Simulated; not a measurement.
**F3H3OSi2: single points with varied inputs**

Aim: run F3H3OSi2 under a spread of inputs, and see what each costs and gives.

Method: the settings change from run to run; program: unnamed code, Gaussian basis.

### 1 The geometry

An earlier PBE0-D4 in a triple-zeta def2 set relaxation fixed the geometry.

SMILES `F[Si](F)(F)O[SiH3]`, 9 atoms, charge 0, spin multiplicity 1.

Atoms are counted from 1 here; the program's logs count them from 0.

Bond lengths: F1–Si2 1.568 Å, Si2–F3 1.570 Å, Si2–F4 1.570 Å, Si2–O5 1.585 Å, O5–Si6 1.646 Å, Si6–H7 1.482 Å, Si6–H8 1.482 Å, Si6–H9 1.480 Å. Angles: F1–Si2–F3 108.1°, F1–Si2–F4 108.1°, F1–Si2–O5 110.1°, F3–Si2–F4 107.8°, F3–Si2–O5 111.3°, F4–Si2–O5 111.3°, Si2–O5–Si6 156.2°, O5–Si6–H7 109.1°, O5–Si6–H8 109.1°, O5–Si6–H9 107.6°, H7–Si6–H8 110.2°, H7–Si6–H9 110.4°, H8–Si6–H9 110.5°.

As a file:

| atom | x (Å) | y (Å) | z (Å) |
| --- | --- | --- | --- |
| F1 | 2.2463 | -1.5933 | -0.0420 |
| Si2 | 1.1266 | -0.7640 | -0.7608 |
| F3 | 1.8215 | 0.3502 | -1.6221 |
| F4 | 0.3643 | -1.7231 | -1.7433 |
| O5 | 0.1421 | -0.1352 | 0.3103 |
| Si6 | -1.1304 | 0.7627 | 0.8418 |
| H7 | -2.3816 | 0.2201 | 0.2615 |
| H8 | -0.9398 | 2.1705 | 0.4189 |
| H9 | -1.1606 | 0.6659 | 2.3185 |

### 2 r2SCANh/def2-mTZVPP

File in.yaml:

```yaml
crystal:
  periodic: [false, false, false]
  atoms:
    - {symbol: F, position_ang: [2.246258, -1.593292, -0.042013]}
    - {symbol: Si, position_ang: [1.126574, -0.764032, -0.760815]}
    - {symbol: F, position_ang: [1.821529, 0.350220, -1.622131]}
    - {symbol: F, position_ang: [0.364342, -1.723082, -1.743272]}
    - {symbol: O, position_ang: [0.142056, -0.135237, 0.310349]}
    - {symbol: Si, position_ang: [-1.130358, 0.762742, 0.841836]}
    - {symbol: H, position_ang: [-2.381604, 0.220128, 0.261544]}
    - {symbol: H, position_ang: [-0.939772, 2.170455, 0.418928]}
    - {symbol: H, position_ang: [-1.160625, 0.665898, 2.318475]}
basis:
  gaussian: {orbitals: def2-mTZVPP}
hamiltonian: {xc: {name: r2SCANh}}
output: {forces: true}
```

On the command line:

```sh
> dft run in.yaml --threads 4 --pin off --events-out ev --progress --plain --max-ram 10444MiB
```

The program printed, cut to the lines that bear on the results:

```text
Functional definition: r2SCANh
  name "r2SCANh"
  cite "Bursch, Neugebauer, Ehlert & Grimme, J. Chem. Phys. 156, 134105 (2022) doi:10.1063/5.0086040"
  cite "Furness, Kaplan, Ning, Perdew & Sun, J. Phys. Chem. Lett. 11, 8208 (2020) doi:10.1021/acs.jpclett.0c02405"
  cite "Furness, Kaplan, Ning, Perdew & Sun, J. Phys. Chem. Lett. 11, 9248 (2020) doi:10.1021/acs.jpclett.0c03077"
  parent r2scan
[...]
1269 factors; their error is unknown
[...]
mean field -26008.14199465 eV, -955.7815893516 hartree, gradient 3.3e-5 eV, S^2 0.000000; 0 other end points of the search recorded, 0 dependent functions left out
[...]
reference -26008.14200575 eV, -955.7815897596 hartree; 33, 33 occupied and 132, 132 virtual orbitals, 1269 factors
Total energy: -26008.14200575 eV, -955.7815897596 hartree
Atom 0 at     2.246258    -1.593292    -0.042013 Å, force     0.099457    -0.073084     0.053500 eV/Å
Atom 1 at     1.126574    -0.764032    -0.760815 Å, force    -0.074354     0.052827     0.025322 eV/Å
Atom 2 at     1.821529     0.350220    -1.622131 Å, force     0.066585     0.087843    -0.077670 eV/Å
Atom 3 at     0.364342    -1.723082    -1.743272 Å, force    -0.055401    -0.085749    -0.087641 eV/Å
Atom 4 at     0.142056    -0.135237     0.310349 Å, force     0.054032    -0.049270     0.081926 eV/Å
Atom 5 at    -1.130358     0.762742     0.841836 Å, force    -0.134468     0.098819     0.022227 eV/Å
Atom 6 at    -2.381604     0.220128     0.261544 Å, force     0.060110     0.029248     0.033256 eV/Å
Atom 7 at    -0.939772     2.170455     0.418928 Å, force    -0.012629    -0.069167     0.025065 eV/Å
Atom 8 at    -1.160625     0.665898     2.318475 Å, force    -0.003331     0.008532    -0.075985 eV/Å
Dipole moment:    -0.310200     0.210664     0.213486 e Å
```

Run time: 4.5 s. Hardware: 4 threads of Arm Neoverse V1, shared host; peak memory 0.47 GiB.

Largest force 0.168 eV/Å, dipole 2.07 D.

### 3 r2SCAN0/def2-mTZVPP

Set apart from the defaults: finite nuclei, high accuracy.

in.yaml: that of step 2 with these lines changed.

```diff
@@ -13,4 +13,5 @@
 basis:
-  gaussian: {orbitals: def2-mTZVPP}
-hamiltonian: {xc: {name: r2SCANh}}
+  gaussian: {orbitals: def2-mTZVPP, nuclear_model: gaussian}
+hamiltonian: {xc: {name: r2SCAN0}}
+accuracy: high
 output: {forces: true}
```

Launched as before.

The program printed, cut to the lines that bear on the results:

```text
Functional definition: r2SCAN0
  name "r2SCAN0"
  cite "Bursch, Neugebauer, Ehlert & Grimme, J. Chem. Phys. 156, 134105 (2022) doi:10.1063/5.0086040"
  cite "Furness, Kaplan, Ning, Perdew & Sun, J. Phys. Chem. Lett. 11, 8208 (2020) doi:10.1021/acs.jpclett.0c02405"
  cite "Furness, Kaplan, Ning, Perdew & Sun, J. Phys. Chem. Lett. 11, 9248 (2020) doi:10.1021/acs.jpclett.0c03077"
  parent r2scan
[...]
3187 factors; integrals over basis functions are off by at most 5.6e-9 eV
[...]
mean field -26007.24272188 eV, -955.7485416868 hartree, gradient 5.2e-8 eV, S^2 0.000000; 0 other end points of the search recorded, 0 dependent functions left out
[...]
reference -26007.24272271 eV, -955.7485417174 hartree; 33, 33 occupied and 132, 132 virtual orbitals, 3187 factors
Total energy: -26007.24272271 eV, -955.7485417174 hartree
Atom 0 at     2.246258    -1.593292    -0.042013 Å, force    -0.101856     0.076771    -0.085445 eV/Å
Atom 1 at     1.126574    -0.764032    -0.760815 Å, force    -0.056542     0.039951     0.019032 eV/Å
Atom 2 at     1.821529     0.350220    -1.622131 Å, force    -0.059352    -0.120426     0.076446 eV/Å
Atom 3 at     0.364342    -1.723082    -1.743272 Å, force     0.088942     0.090402     0.088785 eV/Å
Atom 4 at     0.142056    -0.135237     0.310349 Å, force     0.086810    -0.060590    -0.051003 eV/Å
Atom 5 at    -1.130358     0.762742     0.841836 Å, force    -0.063364     0.048274    -0.001824 eV/Å
Atom 6 at    -2.381604     0.220128     0.261544 Å, force     0.121492     0.051132     0.056900 eV/Å
Atom 7 at    -0.939772     2.170455     0.418928 Å, force    -0.017109    -0.136387     0.041548 eV/Å
Atom 8 at    -1.160625     0.665898     2.318475 Å, force     0.000979     0.010874    -0.144438 eV/Å
Dipole moment:    -0.318793     0.216603     0.218315 e Å
```

Wall time 15 s (4 threads of Arm Neoverse V1, shared host); peak memory 0.94 GiB.

Largest force 0.155 eV/Å, dipole 2.13 D.

### 4 PBE0-DH/def2-TZVP

Set apart from the defaults: charge +1, multiplicity 2, density fitting with def2-universal-jkfit, a grid of angular degree 47.

in.yaml: that of step 3 with these lines changed.

```diff
@@ -13,5 +13,5 @@
 basis:
-  gaussian: {orbitals: def2-mTZVPP, nuclear_model: gaussian}
-hamiltonian: {xc: {name: r2SCAN0}}
-accuracy: high
-output: {forces: true}
+  gaussian: {orbitals: def2-TZVP, fitting: {mean_field: def2-universal-jkfit}, final_grid: {core_spheres: 20, valence_spheres: 16, degree: 47}}
+total_charge: 1
+magnetization: {spin_polarized: true, initial_magnetization: 1}
+hamiltonian: {xc: {name: PBE0-DH}}
```

Launched as before.

The program printed, cut to the lines that bear on the results:

```text
Functional definition: PBE0-DH
  name "PBE0-DH"
  cite "Brémond & Adamo, J. Chem. Phys. 135, 024106 (2011) doi:10.1063/1.3604569"
  cite "Perdew, Burke & Ernzerhof, Phys. Rev. Lett. 77, 3865 (1996) doi:10.1103/PhysRevLett.77.3865"
[...]
618 factors; integrals over basis functions are off by at most 1.6e0 eV
[...]
mean field -25980.15341601 eV, -954.7530280578 hartree, gradient 5.0e-8 eV, S^2 0.772607; 4 other end points of the search recorded, 0 dependent functions left out
14 core orbitals not correlated: weight in the atoms' cores, before any rotation towards them, 1.000 or more for the frozen orbitals, at most 0.000 for the correlated occupied ones
reference -25980.15343653 eV, -954.7530288118 hartree; 19, 18 occupied and 183, 184 virtual orbitals, 618 factors
second order -39.00604346 eV of doubles, -0.00000000 eV of singles
Total energy: -25985.02919196 eV, -954.9322095191 hartree
```

Wall time 43 s (4 threads of Arm Neoverse V1, shared host); peak memory 0.91 GiB.

⟨S²⟩ 0.773.

### 5 revPBE/def2-TZVPP

Set apart from the defaults: multiplicity 3, a grid of angular degree 47.

in.yaml: that of step 4 with these lines changed.

```diff
@@ -13,5 +13,5 @@
 basis:
-  gaussian: {orbitals: def2-TZVP, fitting: {mean_field: def2-universal-jkfit}, final_grid: {core_spheres: 20, valence_spheres: 16, degree: 47}}
-total_charge: 1
-magnetization: {spin_polarized: true, initial_magnetization: 1}
-hamiltonian: {xc: {name: PBE0-DH}}
+  gaussian: {orbitals: def2-TZVPP, final_grid: {core_spheres: 20, valence_spheres: 16, degree: 47}}
+magnetization: {spin_polarized: true, initial_magnetization: 2}
+hamiltonian: {xc: {name: revPBE}}
+output: {forces: true}
```

The command is unchanged.

The program printed, cut to the lines that bear on the results:

```text
Functional definition: revPBE
  name "revPBE"
  cite "Zhang & Yang, Phys. Rev. Lett. 80, 890 (1998) doi:10.1103/PhysRevLett.80.890"
  cite "Perdew, Burke & Ernzerhof, Phys. Rev. Lett. 77, 3865 (1996) doi:10.1103/PhysRevLett.77.3865"
[...]
1372 factors; their error is unknown
[...]
mean field -26000.83358135 eV, -955.5130101167 hartree, gradient 8.1e-6 eV, S^2 2.002716; 6 other end points of the search recorded, 0 dependent functions left out
[...]
reference -26000.83364147 eV, -955.5130123260 hartree; 34, 32 occupied and 216, 218 virtual orbitals, 1372 factors
Total energy: -26000.83364147 eV, -955.5130123260 hartree
Atom 0 at     2.246258    -1.593292    -0.042013 Å, force     0.807321    -0.591284     0.516322 eV/Å
Atom 1 at     1.126574    -0.764032    -0.760815 Å, force     1.288454    -0.546085    -1.246713 eV/Å
Atom 2 at     1.821529     0.350220    -1.622131 Å, force     0.497457     0.769018    -0.560080 eV/Å
Atom 3 at     0.364342    -1.723082    -1.743272 Å, force    -0.640745    -0.667746    -0.594057 eV/Å
Atom 4 at     0.142056    -0.135237     0.310349 Å, force    -0.425708    -0.316358     1.014121 eV/Å
Atom 5 at    -1.130358     0.762742     0.841836 Å, force    -0.368290     1.926555     2.110427 eV/Å
Atom 6 at    -2.381604     0.220128     0.261544 Å, force    -0.986300    -0.459808    -0.684186 eV/Å
Atom 7 at    -0.939772     2.170455     0.418928 Å, force    -0.089798     0.444307    -0.835993 eV/Å
Atom 8 at    -1.160625     0.665898     2.318475 Å, force    -0.082391    -0.558599     0.280159 eV/Å
Dipole moment:    -0.205343     0.021108     0.019882 e Å
```

It took 41 s on 4 threads of Arm Neoverse V1, shared host; peak memory 0.91 GiB.

Largest force 2.881 eV/Å, dipole 1.00 D, ⟨S²⟩ 2.003.

### 6 BLYP/6-31G

Set apart from the defaults: D4 dispersion.

in.yaml: that of step 5 with these lines changed.

```diff
@@ -13,5 +13,3 @@
 basis:
-  gaussian: {orbitals: def2-TZVPP, final_grid: {core_spheres: 20, valence_spheres: 16, degree: 47}}
-magnetization: {spin_polarized: true, initial_magnetization: 2}
-hamiltonian: {xc: {name: revPBE}}
-output: {forces: true}
+  gaussian: {orbitals: 6-31G}
+hamiltonian: {xc: {name: BLYP}, dispersion: d4}
```

Launched as before.

The program printed:

```text
Functional definition: BLYP
  name "BLYP"
  cite "Becke, Phys. Rev. A 38, 3098 (1988) doi:10.1103/PhysRevA.38.3098"
  cite "Lee, Yang & Parr, Phys. Rev. B 37, 785 (1988) doi:10.1103/PhysRevB.37.785"
  parameter beta = 0.0042
  parameter a = 0.04918
  parameter b = 0.132
  parameter c = 0.2533
  parameter d = 0.349
  exchange = b88_x(beta = beta)
  correlation = lyp_c(a = a, b = b, c = c, d = d)
898 factors; their error is unknown
mean field evaluation 1: about -25989.5912 eV, gradient 8.1e1 eV
mean field evaluation 2: about -25957.4331 eV, gradient 1.5e2 eV
mean field evaluation 4: about -26000.1651 eV, gradient 9.1e0 eV
mean field evaluation 8: about -26000.2877 eV, gradient 1.4e-1 eV
mean field evaluation 16: about -26000.1991 eV, gradient 8.4e-5 eV
mean field -26000.19909167 eV, -955.4896930511 hartree, gradient 8.4e-5 eV, S^2 0.000000; 0 other end points of the search recorded, 0 dependent functions left out
reference -26000.19945726 eV, -955.4897064862 hartree; 33, 33 occupied and 35, 35 virtual orbitals, 898 factors
Total energy: -26000.65048777 eV, -955.5062815518 hartree
```

Run time: 0.7 s. Hardware: 4 threads of Arm Neoverse V1, shared host.

(Continued in part 2 of 2.)
